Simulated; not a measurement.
# ZnAu: varying the input, part 2 of 2

The task: vary one input for ZnAu at random, run each variation, and where one fails, undo its changes one group at a time.

DFT PBE, scalar-relativistic, plane waves, PAW for the reference; the trials change it, as their inputs show. The steps go on from the part before.

These settings were drawn at random to show what each does; none of the numbers is a converged property of the crystal.

The input of step 2, to which the differences refer:

```yaml
crystal:
  lattice:
    - [3.15005251, 0.0, 0.0]
    - [0.0, 3.15005251, 0.0]
    - [0.0, 0.0, 3.15005251]
  atoms:
    - { symbol: Zn, position: [0.5, 0.5, 0.5] }
    - { symbol: Au, position: [0.0, 0.0, 0.0] }
basis:
  ecutwfc: 420
kpoints:
  mp_grid: { grid: [8, 8, 8] }
hamiltonian:
  xc: pbe
scf:
  occupations: { method: gaussian, width: 0.1 }
output:
  forces: true
  stress: true
  eigenvalues: true
```

## (7) Trial 5

Input file input.yaml:

```yaml
crystal:
  lattice:
    - [3.15005251, 0.0, 0.0]
    - [0.0, 3.15005251, 0.0]
    - [0.0, 0.0, 3.15005251]
  atoms:
    - { symbol: Zn, position: [0.4952534464, 0.5007384886, 0.4907031126] }
    - { symbol: Au, position: [0.0147200704, 0.0001612131, -0.0076997901] }
basis:
  ecutwfc: 420
kpoints:
  mp_grid: { grid: [8, 8, 8] }
hamiltonian:
  xc: pbe
scf:
  occupations: { method: gaussian, width: 0.1 }
  max_iter: 30
  convergence: { dr2_threshold: "1e-9 eV" }
output:
  forces: true
  stress: true
  eigenvalues: true
```

Command:

```
$ dft run input.yaml --threads 1 --pin off --max-ram 1331MiB --backend cpu --events-out ev --progress --plain --runs-dir out
```

What it wrote, shortened:

```text
Warning: output.stress: scf.convergence.dr2_threshold = 1e-9 eV is looser than the 2e-10 eV advised for a printed stress (1e-10 eV for each atom of the cell: 2). What an SCF threshold leaves in a stress goes as its square root, and in the free energy as the threshold itself, and one [...]
Warning: RAYON_NUM_THREADS=1 ignored (pool sized by the plan → 1); use --threads N
[...]
Pseudopotentials: kind: paw
Pseudopotential: Zn, paw, valence charge 12, recommended cutoff 420 eV (normal), Zn.paw
Pseudopotential: Au, paw, valence charge 19, recommended cutoff 420 eV (normal), Au.paw
Functional definition: PBE
[...]
Crystal: 2 atoms, lattice volume = 31.257 Å³
Basis set: ecut = 420 eV, 619 PW (Γ), exchange–correlation on 48×48×48 points (8 copies of the dense FFT grid, shifted against one another)
Bands: 20, of which v1, the nominal top of the filled ones, is band 16 counted from 1 (15 counted from 0)
Symmetry: 1 space group operations
Space group: P1 (ITA 1), of the structure as read, at distance tolerance 3.2e-5 Å
k-points: 260 of 512 (time reversal used)
[...]
SCF iter   1: F=—  HF=-16468.767909 eV  |F-HF|=—  |Δ(HF+E_count)|=         —  Δρ=2.34e-3  dr2=1.70e-3  ethr=1.77e-3  ⟨swp⟩=5.1  Hψ=21695  notcnv=0
[...]
SCF iter   7: F=-16468.768663 eV  HF=-16468.768663 eV  |F-HF|=1.27e-10  |Δ(HF+E_count)|=   8.21e-9  Δρ=1.52e-6  dr2=3.13e-10  ethr=3.23e-12  ⟨swp⟩=4.1  Hψ=23432  notcnv=0
[...]
SCF converged after 7 iterations
Free energy (F): -16468.768663 eV
[...]
E sigma→0 (E₀):  -16468.768291 eV
Entropy (-TS):   -0.000744 eV (-0.372 meV/atom)
Fermi energy:    16.863504 eV
[...]
--- Forces (eV/Å), atoms counted from 1 ---
  atom   1  Zn     0.23099243    -0.00699637     0.01935379
  atom   2  Au    -0.23097799     0.00699599    -0.01935263
[...]
--- Stress (GPa, compression-positive) ---
        4.787921      -0.010865       0.030057
       -0.010865       4.949805      -0.000908
        0.030057      -0.000908       4.948845
  P = ⅓ Tr σ = 4.8955 GPa (48.955 kbar)
--- Band table (eV; the first three rows and the last of 260) ---
  k-point 0: bands = ["-89.1482", "-40.5706", "-40.5705", "-40.5693", "6.4028", "8.8923", "8.8991", "9.5802", "9.5850", "9.5851", "11.5814", "11.5909", "13.2749", "13.2749", "13.2784", "21.9828", "21.9829", "22.0026", "25.8237", "29.0451"]
[...]
```

Run time: 12 s. Hardware: 1 thread of an x86-64 CPU, shared host; peak memory 0.52 GiB.

The run converges in 7 SCF iterations on 260 irreducible k-points: energy 3.57 meV per atom above the reference, pressure 4.90 GPa, largest force 0.232 eV/Å, no gap on the mesh. It warns that the typed SCF threshold is loose for the stress.

## (8) Trial 6

input.yaml, as its differences from that of step 2:

```diff
@@ -12,6 +12,11 @@
   mp_grid: { grid: [8, 8, 8] }
+  band_path: { path: ["Γ", KK, X], npoints: 5 }
 hamiltonian:
   xc: pbe
+  hubbard:
+    sites: [{ species: Au, l: d, u_eff: 2.5 }]
+    projectors: ortho-atomic
 scf:
   occupations: { method: gaussian, width: 0.1 }
+  max_iter: 80
 output:
```

Command:

```
$ dft run input.yaml --threads 1 --pin off --max-ram 1331MiB --backend cpu --events-out ev --progress --plain --runs-dir out
```

What it wrote:

```text
Error: YAML parse error: error: line 13 column 22: kpoints.band_path.path[1]: unknown high-symmetry label `KK` — for an off-label point use a fractional reciprocal coordinate `[kx, ky, kz]`, each a number such as 0.5 or 1/3
  --> <input>:13:22
   |
11 | kpoints:
12 |   mp_grid: { grid: [8, 8, 8] }
13 |   band_path: { path: ["Γ", KK, X], npoints: 5 }
   |                      ^ kpoints.band_path.path[1]: unknown high-symmetry label `KK` — for an off-label point use a fractional reciprocal coordinate `[kx, ky, kz]`, each a number such as 0.5 or 1/3
14 | hamiltonian:
15 |   xc: pbe
   |
```

Wall time 0.02 s (1 thread, shared host); peak memory 0.05 GiB.

The program refuses the input.

## (9) Trial 6, with the task set back

input.yaml, as its differences from that of step 8:

```diff
@@ -12,3 +12,2 @@
   mp_grid: { grid: [8, 8, 8] }
-  band_path: { path: ["Γ", KK, X], npoints: 5 }
 hamiltonian:
```

Command:

```
$ dft run input.yaml --threads 1 --pin off --max-ram 1331MiB --backend cpu --events-out ev --progress --plain --runs-dir out
```

What it wrote, shortened:

```text
Warning: RAYON_NUM_THREADS=1 ignored (pool sized by the plan → 1); use --threads N
[...]
Pseudopotentials: kind: paw
Pseudopotential: Zn, paw, valence charge 12, recommended cutoff 420 eV (normal), Zn.paw
Pseudopotential: Au, paw, valence charge 19, recommended cutoff 420 eV (normal), Au.paw
Functional definition: PBE
[...]
Crystal: 2 atoms, lattice volume = 31.257 Å³
Basis set: ecut = 420 eV, 619 PW (Γ), exchange–correlation on 48×48×48 points (8 copies of the dense FFT grid, shifted against one another)
Bands: 20, of which v1, the nominal top of the filled ones, is band 16 counted from 1 (15 counted from 0)
Symmetry: 48 space group operations
Space group: Pm-3m (ITA 221), of the structure as read, at distance tolerance 3.2e-5 Å
k-points: 35 of 512
[...]
SCF iter   1: F=—  HF=-16470.657890 eV  |F-HF|=—  |Δ(HF+E_count)|=         —  Δρ=1.39e-1  dr2=7.73e0  ethr=3.10e-3  ⟨swp⟩=4.9  Hψ=2861  notcnv=0
[...]
SCF iter   8: F=-16468.535958 eV  HF=-16468.535958 eV  |F-HF|=3.54e-9  |Δ(HF+E_count)|=   9.29e-8  Δρ=4.30e-6  dr2=5.82e-9  ethr=3.23e-10  ⟨swp⟩=7.4  Hψ=3464  notcnv=0
[...]
SCF converged after 8 iterations
Free energy (F): -16468.535958 eV
[...]
E sigma→0 (E₀):  -16468.535607 eV
Entropy (-TS):   -0.000701 eV (-0.351 meV/atom)
Fermi energy:    16.732838 eV
[...]
--- Forces (eV/Å), atoms counted from 1 ---
  atom   1  Zn     0.00000000     0.00000000     0.00000000
  atom   2  Au     0.00000000     0.00000000     0.00000000
[...]
--- Stress (GPa, compression-positive) ---
        5.317239       0.000000       0.000000
        0.000000       5.317239       0.000000
        0.000000       0.000000       5.317239
  P = ⅓ Tr σ = 5.3172 GPa (53.172 kbar)
--- Band table (eV; the first three rows and the last of 35) ---
  k-point 0: bands = ["-88.8881", "-40.3284", "-40.3284", "-40.3284", "6.4083", "8.5377", "8.5377", "9.4390", "9.4390", "9.4390", "10.7989", "10.7989", "12.3286", "12.3286", "12.3286", "21.9774", "21.9774", "21.9774", "25.8432", "29.0755"]
[...]
Occupation matrices written to <dir>
```

Wall time 1.8 s (1 thread of an x86-64 CPU, shared host); peak memory 0.35 GiB.

The run converges in 8 SCF iterations on 35 irreducible k-points: pressure 5.32 GPa, no gap on the mesh. It warns that the count of filled bands differs between k-points. Under a U the state reached may not be the lowest.

## (10) Trial 7

Input file input.yaml:

```yaml
crystal:
  lattice:
    - [3.15005251, 0.0, 0.0]
    - [0.0, 3.15005251, 0.0]
    - [3.15005251, 3.15005251, 0.0]
  atoms:
    - { symbol: Zn, position: [0.5, 0.5, 0.5] }
    - { symbol: Au, position: [0.0, 0.0, 0.0] }
total_charge: 0.1
basis:
  ecutwfc: 420
kpoints:
  mp_grid: { grid: [2, 2, 2] }
hamiltonian:
  xc: blyp
scf:
  occupations: { method: gaussian, width: 0.1 }
  n_extra_bands: 5
  mixing: { beta: 0.095, ndim: 20 }
  eigensolver: { kind: davidson }
  max_iter: 300
output:
  forces: true
  stress: false
  eigenvalues: true
accuracy: high
```

Command:

```
$ dft run input.yaml --threads 1 --pin off --max-ram 1331MiB --backend cpu --events-out ev --progress --plain --runs-dir out
```

What it wrote:

```text
Error: invalid value for `crystal.lattice`: the lattice is degenerate (Ω = 0 Å³): its volume is under 1e-10 Å³
```

Wall time 0.02 s (1 thread, shared host); peak memory 0.05 GiB.

The program refuses the input.

## (11) Trial 7, with the structure set back

input.yaml, as its differences from that of step 10:

```diff
@@ -4,3 +4,3 @@
     - [0.0, 3.15005251, 0.0]
-    - [3.15005251, 3.15005251, 0.0]
+    - [0.0, 0.0, 3.15005251]
   atoms:
```

Command:

```
$ dft run input.yaml --threads 1 --pin off --max-ram 1331MiB --backend cpu --events-out ev --progress --plain --runs-dir out
```

What it wrote, shortened:

```text
[...]
SCF converged after 8 iterations
Free energy (F): -16505.597928 eV
[...]
E sigma→0 (E₀):  -16505.581695 eV
Entropy (-TS):   -0.032466 eV (-16.233 meV/atom)
Fermi energy:    15.765675 eV
[...]
--- Forces (eV/Å), atoms counted from 1 ---
  atom   1  Zn     0.00000000     0.00000000     0.00000000
  atom   2  Au     0.00000000     0.00000000     0.00000000
[...]
--- Band table (eV) ---
  k-point 0: bands = ["-88.6572", "-40.0532", "-40.0532", "-40.0532", "6.9825", "9.2004", "9.2004", "9.8055", "9.8055", "9.8055", "12.0140", "12.0140", "13.7138", "13.7138", "13.7138", "22.5119", "22.5119", "22.5119", "26.0181", "29.9392", "29.9392"]
[...]
```

Run time: 1.3 s. Hardware: 1 thread of an x86-64 CPU, shared host; peak memory 0.34 GiB.

The run converges in 8 SCF iterations on 4 irreducible k-points: no gap on the mesh.

## (12) Summary of the trials

This closing draws on all 2 parts.

```
trial                                                                                                                                                      keys drawn  first outcome       set back  last run, energy against the reference (per atom)  its CPU time
    1                                                                                                      the dispersion correction, the k-points, the outputs asked      converged           none                                                n/a        0.71 s
    2                                                                                                                                                 the occupations      converged           none                                           0.80 meV         1.2 s
    3                                                                       the dispersion correction, the wavefunction cutoff, the outputs asked, the density cutoff      converged           none                                                n/a         1.3 s
    4                          the Hubbard term, the band count, the structure, the dispersion correction, the k-points, the occupations, the spin settings, the task      converged           none                                                n/a          29 s
    5                                                                                                                                   the structure, the SCF limits      converged           none                                           3.57 meV          12 s
    6                                                                                                                                      the Hubbard term, the task        refused       the task                                                n/a         1.8 s
    7  the band count, the structure, the charge, the SCF limits, the k-points, the mixing, the outputs asked, the solver, the functional, the grid and accuracy keys        refused  the structure                                                n/a         1.3 s
```

Of the 7 drawn inputs in this table 5 converged at once. Energies (at zero smearing) are compared only where functional, U, dispersion, potentials, charge, fields and number of atoms are the reference's. Settings here are deliberately varied, not converged.
